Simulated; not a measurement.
# HgTe: response to strain

HgTe is deformed so: equal xx and yy strain of -2 %. What stress and forces result, by LAPW, PAW and all-electron datasets made for the crystal?

Program: an electronic-structure code. Level of theory: DFT PBE, scalar-relativistic. These are calculated values, not measurements.

## Step 1: Starting point

The structure is cubic, space group F-43m (No. 216). Conventional cell: a = 6.447 Å, b = 6.447 Å, c = 6.447 Å, α = 90.00°, β = 90.00°, γ = 90.00°. Hg (site symmetry -43m) is surrounded by 4 Te at 2.79 Å. Around Te (site symmetry -43m) lie 4 Hg at 2.79 Å.

As a file:

```
CELL_PARAMETERS angstrom
0.00000 3.22350 3.22350
3.22350 0.00000 3.22350
3.22350 3.22350 0.00000
ATOMIC_POSITIONS crystal
Hg 0.00000 0.00000 0.00000
Te 0.75000 0.75000 0.75000
```

Atoms are numbered in the order of the input: Hg1, Te2.

## Step 2: The deformed structure

Space group F-43m before, I-4m2 after.

## Step 3: Full-potential LAPW

input.yaml reads:

```yaml
crystal:
  lattice:
    - [0.0, 3.15903, 3.2235]
    - [3.15903, 0.0, 3.2235]
    - [3.15903, 3.15903, 0.0]
  atoms:
    - { symbol: Hg, position: [0.0, 0.0, 0.0] }
    - { symbol: Te, position: [0.75, 0.75, 0.75] }
kpoints:
  mp_grid: { grid: [11, 11, 11] }
  band_path:
    path:
      - [0.0, 0.0, 0.0]
      - [0.5, 0.0, 0.5]
      - [0.75, 0.25, 0.5]
      - [0.5, 0.5, 0.5]
      - [0.0, 0.0, 0.0]
      - [0.5, 0.5, 0.0]
      - [0.62995, 0.62995, 0.2599]
      - [0.37005, 0.37005, 0.7401]
      - [0.0, 0.0, 0.0]
    npoints: 5
scf:
  occupations: { method: fermi_dirac, width: 0.03 }
hamiltonian:
  xc: pbe
  pseudopotentials: { kind: all_electron, lapw: { basis_error: 0.0005 } }
output:
  forces: true
  stress: true
  eigenvalues: true
```

Command:

```sh
$ dft run input.yaml --threads 1 --pin off --max-ram 3072MiB --backend cpu --events-out ev --progress --plain --runs-dir out
```

The program printed (excerpt; [...] marks lines left out):

```text
LAPW: plane waves up to 8.714 Å⁻¹, error target 5.0e-4 eV per atom; small_component_spin mean_spin; Te in spheres of 1.361 Å, 24 of its electrons in bands, Dirac shells []; Hg in spheres of 1.393 Å, 44 of its electrons in bands, Dirac shells []
[...]
Pseudopotentials: kind: all_electron
Pseudopotential: Hg, LAPW, valence charge 44, Koelling and Harmon's equation, gaussian nucleus
Pseudopotential: Te, LAPW, valence charge 24, Koelling and Harmon's equation, gaussian nucleus
Functional definition: PBE
[...]
Crystal: 2 atoms, lattice volume = 64.338 Å³
Basis set: ecut = 289.33417666262915 eV, 725 PW (Γ), FFT grids on a1−a2, a2, a3, exchange–correlation at level 2
Bands: 41, of which v1, the nominal top of the filled ones, is band 34 counted from 1 (33 counted from 0)
Symmetry: 8 space group operations
Space group: I-4m2 (ITA 119), of the structure as read, at distance tolerance 4.0e-5 Å
k-points: 126 of 1331 (time reversal used)
[...]
SCF iter   1: F=—  HF=-718714.614540 eV  |F-HF|=—  |Δ(HF+E_count)|=         —  Δρ=1.94e-2  dr2=4.24e-1  ethr=6.22e-4  ⟨swp⟩=2.3  Hψ=32283  notcnv=0
[...]
the basis was enlarged: its passes take 189.0 KiB over the memory plan, 1 of 1 planned eigensolver slots
[...]
SCF iter   7: F=-718714.395920 eV  HF=-718714.395920 eV  |F-HF|=8.51e-8  |Δ(HF+E_count)|=   9.35e-7  Δρ=7.59e-6  dr2=3.07e-8  ethr=6.82e-10  ⟨swp⟩=3.0  Hψ=15759  notcnv=0
[...]
NSCF: frozen V_eff on 41 k-points
SCF converged after 7 iterations
Free energy (F): -718714.395920 eV
[...]
E sigma→0 (E₀):  -718714.395861 eV
Entropy (-TS):   -0.000118 eV (-0.059 meV/atom)
Fermi energy:    11.788124 eV
[...]
--- Forces (eV/Å), atoms counted from 1 ---
  atom   1  Hg     0.00000000     0.00000000    -0.00000000
  atom   2  Te    -0.00000000    -0.00000000    -0.00000000
[...]
--- Stress (GPa, compression-positive) ---
        6.530421      -0.000000       0.000000
       -0.000000       6.530421       0.000000
        0.000000       0.000000       6.319236
  P = ⅓ Tr σ = 6.4600 GPa (64.600 kbar)
--- Band table (eV; the first three rows and the last of 126) ---
[...]
```

Run time: 2.3 min. Hardware: 1 thread of Arm Neoverse V1, shared host; peak memory 0.72 GiB.

This run gives: pressure 6.46 GPa; no gap.

## Step 4: PAW on the default files

input.yaml reads:

```yaml
crystal:
  lattice:
    - [0.0, 3.15903, 3.2235]
    - [3.15903, 0.0, 3.2235]
    - [3.15903, 3.15903, 0.0]
  atoms:
    - { symbol: Hg, position: [0.0, 0.0, 0.0] }
    - { symbol: Te, position: [0.75, 0.75, 0.75] }
kpoints:
  mp_grid: { grid: [11, 11, 11] }
scf:
  occupations: { method: fermi_dirac, width: 0.03 }
hamiltonian:
  xc: pbe
  pseudopotentials: { kind: paw }
output:
  forces: true
  stress: true
  eigenvalues: true
  efg: { contact_densities: true }
  write_density: true
  write_potential: true
  elf: true
  volumetric_format: npy
```

Command:

```sh
$ dft run input.yaml --threads 1 --pin off --max-ram 3072MiB --backend cpu --events-out ev --progress --plain --runs-dir out
```

The program printed:

```text
Te, Hg: output.efg is read without spin–orbit coupling, which moves field gradients at and beside such atoms by some per cent and up to a factor of two; PAW files take it under magnetization.noncollinear and magnetization.spin_orbit
Engine: dft
Pseudopotentials: kind: paw
Pseudopotential: Hg, paw, valence charge 20, recommended cutoff 420 eV (normal)
Pseudopotential: Te, paw, valence charge 16, recommended cutoff 420 eV (normal)
[... 1 set-up line as earlier in the session ...]
  parameter kappa = 0.804
  parameter beta = 0.06672455060314922
  exchange = pbe_x(kappa = kappa, mu = beta*pi^2/3)
  correlation = pbe_c(beta = beta)
Crystal: 2 atoms, lattice volume = 64.338 Å³
Basis set: ecut = 420 eV, 1243 PW (Γ), exchange–correlation on 64×64×60 points (8 copies of the dense FFT grid, shifted against one another)
Bands: 22, of which v1, the nominal top of the filled ones, is band 18 counted from 1 (17 counted from 0)
[... 2 set-up lines as earlier in the session ...]
k-points: 126 of 1331 (time reversal used)
Non-local potential: Hg, projectors of the file, l = 0: 3, l = 1: 2, l = 2: 2, l = 3: 1
Non-local potential: Te, projectors of the file, l = 0: 2, l = 1: 2, l = 2: 2, l = 3: 2
PAW form: soft (Blöchl's): semilocal exchange-correlation on the pseudo side does not see the compensation charge
PAW one-centre angular grid: Hg, 590 points (default); XC on 64 Gauss nodes
PAW one-centre angular grid: Te, 590 points (default); XC on 64 Gauss nodes
Initial density: superposition of atomic densities (neutral atoms: chi_scale 0, normalization atom), corrected by the library's trained network
Initial wavefunctions: pseudopotential atomic-orbital guess
Functional: x = pbe(κ = 0.804, μ = 0.2195149727645171), c = pbe(β = 0.06672455060314922)
SCF iter   1: F=—  HF=-20793.587182 eV  |F-HF|=—  |Δ(HF+E_count)|=         —  Δρ=1.18e-3  dr2=1.85e-3  ethr=1.77e-3  ⟨swp⟩=6.2  Hψ=13300  notcnv=0
preconditioner: auto → none  [insulator: Δε(μ)=0.518 eV  Ē_g=10.856 eV  σ=0.030 eV  W_gap=0.62  n_scr=14 (ndim 8)  ℏωp=19.6 eV  f_vac=0.171  D(μ)=0.04/eV (n_scr^D=0)  ε∞_Penn≈4.3]
SCF iter   2: F=—  HF=-20793.586921 eV  |F-HF|=—  |Δ(HF+E_count)|=   2.61e-4  Δρ=5.37e-4  dr2=2.15e-4  ethr=5.14e-6  ⟨swp⟩=3.0  Hψ=6426  notcnv=0
SCF iter   3: F=—  HF=-20793.586990 eV  |F-HF|=—  |Δ(HF+E_count)|=   6.93e-5  Δρ=2.46e-4  dr2=3.66e-5  ethr=5.97e-7  ⟨swp⟩=2.5  Hψ=4321  notcnv=0
SCF iter   4: F=—  HF=-20793.587030 eV  |F-HF|=—  |Δ(HF+E_count)|=   4.00e-5  Δρ=7.66e-5  dr2=2.62e-6  ethr=1.02e-7  ⟨swp⟩=2.0  Hψ=3891  notcnv=0
iter 5 did not close the SCF: its close was put off for the readings that it lacked (scf_convergence_deferred on its scf_iter line)
SCF iter   5: F=-20793.587041 eV  HF=-20793.587041 eV  |F-HF|=3.23e-7  |Δ(HF+E_count)|=   1.03e-5  Δρ=1.28e-5  dr2=6.70e-8  ethr=7.29e-9  ⟨swp⟩=2.0  Hψ=3935  notcnv=0
SCF iter   6: F=-20793.587041 eV  HF=-20793.587041 eV  |F-HF|=4.17e-9  |Δ(HF+E_count)|=   3.86e-7  Δρ=1.82e-6  dr2=1.62e-9  ethr=1.86e-10  ⟨swp⟩=7.4  Hψ=18259  notcnv=0
SCF 1 converged in 6 iterations: F = -20793.587041 eV  dr2 = 1.62e-9
SCF converged after 6 iterations
Free energy (F): -20793.587041 eV
Harris-Foulkes:  -20793.587041 eV  (|F-HF|=4.17e-9)
Internal energy: -20793.586923 eV  (E = F + TS)
E sigma→0 (E₀):  -20793.586982 eV
Entropy (-TS):   -0.000118 eV (-0.059 meV/atom)
Fermi energy:    9.581687 eV
--- Per-component energies (eV) ---
  E_band       = -749.798245
  E_kinetic    = 785.914456
  E_local      = -4697.941121  (includes V_loc(G=0)·N_el)
  E_nonlocal   = -238.087941
  E_hartree    = 2294.284130
  E_xc         = -345.545737
  E_vxc        = -367.604769  (∫ρ·V_xc dr)
  E_paw        = -14606.603200  (= ΣΔE_a)
  E_vpaw       = -820.646562  (= ΣTr[D̂ρ^β])
  E_aug_tail   = 0.000723  (compensation charges beyond the density's cutoff)
  E_ewald      = -3985.608233
  E_smearing   = -0.000118  (= −TS)
  E_closure    = 0.000000  (closes the sum)
  Σ components = -20793.587041   (vs F -20793.587041, Δ=0.00e0)
--- Forces (eV/Å), atoms counted from 1 ---
  atom   1  Hg    -0.00000000     0.00000000     0.00000000
  atom   2  Te     0.00000000     0.00000000    -0.00000000
  max |Σ_I F_I| component: 5.55e-17 eV/Å
--- Stress (GPa, compression-positive) ---
        6.524821       0.000000       0.000000
       -0.000000       6.524821       0.000000
        0.000000       0.000000       6.313406
  P = ⅓ Tr σ = 6.4543 GPa (64.543 kbar)
--- PAW observables at the nuclei: V_zz in 10²¹ V/m², potentials from the cell's mean, atoms counted from 1 ---
  atom   1  Hg V_zz =    -1.141032   η = 0.0000   by run symmetry: allowed
            electrostatic potential = -16789.373866 V   contact ρ = 14129292.122254 e/Å³
  atom   2  Te V_zz =    +1.132826   η = 0.0000   by run symmetry: allowed
            electrostatic potential = -8648.535083 V   contact ρ = 1468728.457783 e/Å³
--- Band table (eV; the first three rows and the last of 126) ---
  k-point 0: bands = ["-105.5756", "-54.0348", "-54.0345", "-54.0345", "-27.3513", "-27.3513", "-27.3478", "-27.3422", "-27.3378", "-2.8063", "1.8936", "1.8993", "1.8993", "2.4797", "2.4961", "8.9413", "9.4890", "9.5668", "9.5668", "13.7008", "13.7010", "13.7010"]
  k-point 1: bands = ["-105.5756", "-54.0349", "-54.0345", "-54.0345", "-27.3514", "-27.3513", "-27.3478", "-27.3422", "-27.3378", "-2.7606", "1.9058", "1.9125", "1.9135", "2.4786", "2.4941", "8.1203", "9.4044", "9.4609", "10.0893", "13.6136", "13.8432", "13.8441"]
  k-point 2: bands = ["-105.5756", "-54.0349", "-54.0346", "-54.0345", "-27.3514", "-27.3513", "-27.3478", "-27.3421", "-27.3378", "-2.6342", "1.9401", "1.9467", "1.9672", "2.4781", "2.4907", "6.9477", "9.1365", "9.2033", "10.4284", "13.8774", "14.1613", "14.1710"]
  k-point 125: bands = ["-105.5756", "-54.0350", "-54.0346", "-54.0346", "-27.3509", "-27.3508", "-27.3489", "-27.3423", "-27.3373", "-1.9576", "2.0802", "2.2726", "2.2868", "2.5528", "3.0042", "3.7662", "6.9341", "7.1743", "11.6483", "12.2280", "17.4318", "18.1603"]
```

Run time: 24 s. Hardware: 1 thread of Arm Neoverse V1, shared host; peak memory 0.51 GiB.

Result: pressure 6.45 GPa; no gap; Vzz Hg1 -1.14 (η = 0.00), Te2 1.13 (η = 0.00) (10²¹ V/m²).

The fields are shown in the conventional cell of this run's space group, carried over from its grid by interpolation.

Density in a lattice plane of the grid's cell (edges 4.47 and 6.45 Å, at 0.000 of the third edge), which holds Hg and Te.

Values in e/Å³, 12 rows by 8 columns:
```
 7.34  2.82  0.44  0.40  0.49  0.40  0.44  2.82
 0.60  0.40  0.45  1.61  5.65  1.62  0.45  0.39
 0.10  0.14  0.46  5.09 17.39  5.11  0.46  0.14
 0.03  0.07  0.29  1.59  5.64  1.58  0.29  0.07
 0.01  0.03  0.12  0.33  0.49  0.33  0.12  0.03
 0.01  0.02  0.04  0.08  0.11  0.08  0.04  0.02
 0.01  0.01  0.02  0.03  0.03  0.03  0.02  0.01
 0.03  0.03  0.02  0.01  0.01  0.01  0.02  0.03
 0.09  0.07  0.03  0.01  0.01  0.01  0.03  0.07
 0.60  0.33  0.10  0.03  0.01  0.02  0.10  0.33
 7.34  2.81  0.30  0.06  0.03  0.06  0.30  2.81
17.39  6.85  0.53  0.14  0.11  0.14  0.53  6.85
```
Columns run along the first of these edges and rows up along the second, over one cell in 8 and 12 even steps from the bottom left corner. Atoms in the plane (fractional): Hg at (0.00, 0.00), Te at (0.50, 0.75).

ELF in the same plane.

Values, 12 rows by 8 columns:
```
0.53 0.43 0.30 0.58 0.54 0.58 0.30 0.43
0.31 0.26 0.54 0.42 0.17 0.42 0.54 0.26
0.17 0.33 0.57 0.19 0.02 0.19 0.57 0.33
0.05 0.28 0.59 0.41 0.17 0.42 0.59 0.28
0.01 0.11 0.48 0.58 0.54 0.58 0.49 0.11
0.01 0.02 0.12 0.33 0.42 0.33 0.12 0.02
0.01 0.01 0.02 0.05 0.07 0.05 0.02 0.01
0.05 0.04 0.02 0.01 0.01 0.01 0.02 0.04
0.17 0.15 0.07 0.01 0.00 0.01 0.07 0.15
0.31 0.30 0.24 0.06 0.01 0.06 0.24 0.30
0.53 0.46 0.32 0.15 0.07 0.15 0.32 0.46
0.78 0.52 0.30 0.30 0.42 0.30 0.30 0.52
```
Columns run along the first of these edges and rows up along the second, over one cell in 8 and 12 even steps from the bottom left corner. Atoms in the plane (fractional): Hg at (0.00, 0.00), Te at (0.50, 0.75).

Both are smooth fields of the valence electrons: close to the nuclei they are not physical.

Outside the cores ELF peaks at 0.62 beside Te, off the lines to its neighbours, 1.3 Å from Te.

## Step 5: Datasets made for this crystal

input.yaml: that of step 4 with these lines changed.

```diff
@@ -14,3 +14,3 @@
   xc: pbe
-  pseudopotentials: { kind: paw }
+  pseudopotentials: { kind: all_electron, datasets: crystal }
 output:
@@ -20,5 +20 @@
   efg: { contact_densities: true }
-  write_density: true
-  write_potential: true
-  elf: true
-  volumetric_format: npy
```

Command:

```sh
$ dft run input.yaml --threads 1 --pin off --max-ram 3072MiB --backend cpu --events-out ev --progress --plain --runs-dir out
```

The program printed (excerpt; [...] marks lines left out):

```text
[...]
Te, Hg: output.efg is read without spin–orbit coupling, which moves field gradients at and beside such atoms by some per cent and up to a factor of two; PAW files take it under magnetization.noncollinear and magnetization.spin_orbit
[...]
[... 1 set-up line as earlier in the session ...]
Pseudopotential: Hg, paw, valence charge 20, recommended cutoff 240 eV (normal), Koelling and Harmon's equation, gaussian nucleus
Pseudopotential: Te, paw, valence charge 16, recommended cutoff 240 eV (normal), Koelling and Harmon's equation, gaussian nucleus
[... 1 set-up line as earlier in the session ...]
[...]
Crystal: 2 atoms, lattice volume = 64.338 Å³
Basis set: ecut = 240 eV, 533 PW (Γ), exchange–correlation on 48×48×48 points (8 copies of the dense FFT grid, shifted against one another)
Bands: 13, of which v1, the nominal top of the filled ones, is band 9 counted from 1 (8 counted from 0)
[... 1 set-up line as earlier in the session ...]
[...]
  atom   1  Hg    -0.00000000     0.00000000    -0.00000000
  atom   2  Te     0.00000000    -0.00000000     0.00000000
[...]
--- Stress (GPa, compression-positive) ---
        6.531117       0.000000       0.000000
        0.000000       6.531117       0.000000
       -0.000000       0.000000       6.320061
  P = ⅓ Tr σ = 6.4608 GPa (64.608 kbar)
  It holds what live shells' own plane waves past their cutoff add
--- PAW observables at the nuclei: V_zz in 10²¹ V/m², potentials from the cell's mean, atoms counted from 1 ---
  atom   1  Hg V_zz =    -1.124289   η = 0.0000   by run symmetry: allowed
            electrostatic potential = -16789.262599 V   contact ρ = 14120571.078176 e/Å³
  atom   2  Te V_zz =    +1.105349   η = 0.0000   by run symmetry: allowed
            electrostatic potential = -8648.502774 V   contact ρ = 1468569.647911 e/Å³
--- Band table (eV; the first three rows and the last of 126) ---
  k-point 0: bands = ["-0.5990", "4.1000", "4.1056", "4.1056", "4.6856", "4.7020", "11.1485", "11.6956", "11.7732", "11.7732", "15.9070"]
[...]
```

Wall time 22 s (1 thread of Arm Neoverse V1, shared host); peak memory 0.73 GiB.

Read from it: pressure 6.46 GPa; no gap; Vzz Hg1 -1.12 (η = 0.00), Te2 1.11 (η = 0.00) (10²¹ V/m²).

## Step 6: Side by side

Stress (GPa, compression positive):

| method | xx | yy | zz | yz | xz | xy |
| --- | --- | --- | --- | --- | --- | --- |
| LAPW | 6.53 | 6.53 | 6.32 | 0.00 | 0.00 | 0.00 |
| PAW | 6.52 | 6.52 | 6.31 | 0.00 | 0.00 | 0.00 |
| crystal datasets | 6.53 | 6.53 | 6.32 | 0.00 | 0.00 | 0.00 |

```
          method  pressure (GPa)  Vzz Hg1 (10²¹ V/m²)  Vzz Te2 (10²¹ V/m²)  SCF cycles, all passes
            LAPW            6.46                    –                    –                       7
             PAW            6.45                -1.14                 1.13                       6
crystal datasets            6.46                -1.12                 1.11                       8
```

## Step 7: Summary of results

| quantity | value |
| --- | --- |
| pressure | LAPW 6.46, PAW 6.45, crystal datasets 6.46 GPa |
| largest shear or deviatoric stress (LAPW) | 0.14 GPa |

**Reading.** The largest part of the stress beyond the pressure is 0.14 GPa in size, in the zz component; the atoms are carried along and not relaxed. No run of the undeformed cell stands beside it, so the pressure holds what the given cell had before the change. PAW: stress within 0.01 GPa of LAPW. Crystal datasets: stress within 0.01 GPa of LAPW. Spin-orbit coupling is left out, though the cell holds Hg; in elements this heavy it can shift bands and gaps by tenths of an eV.
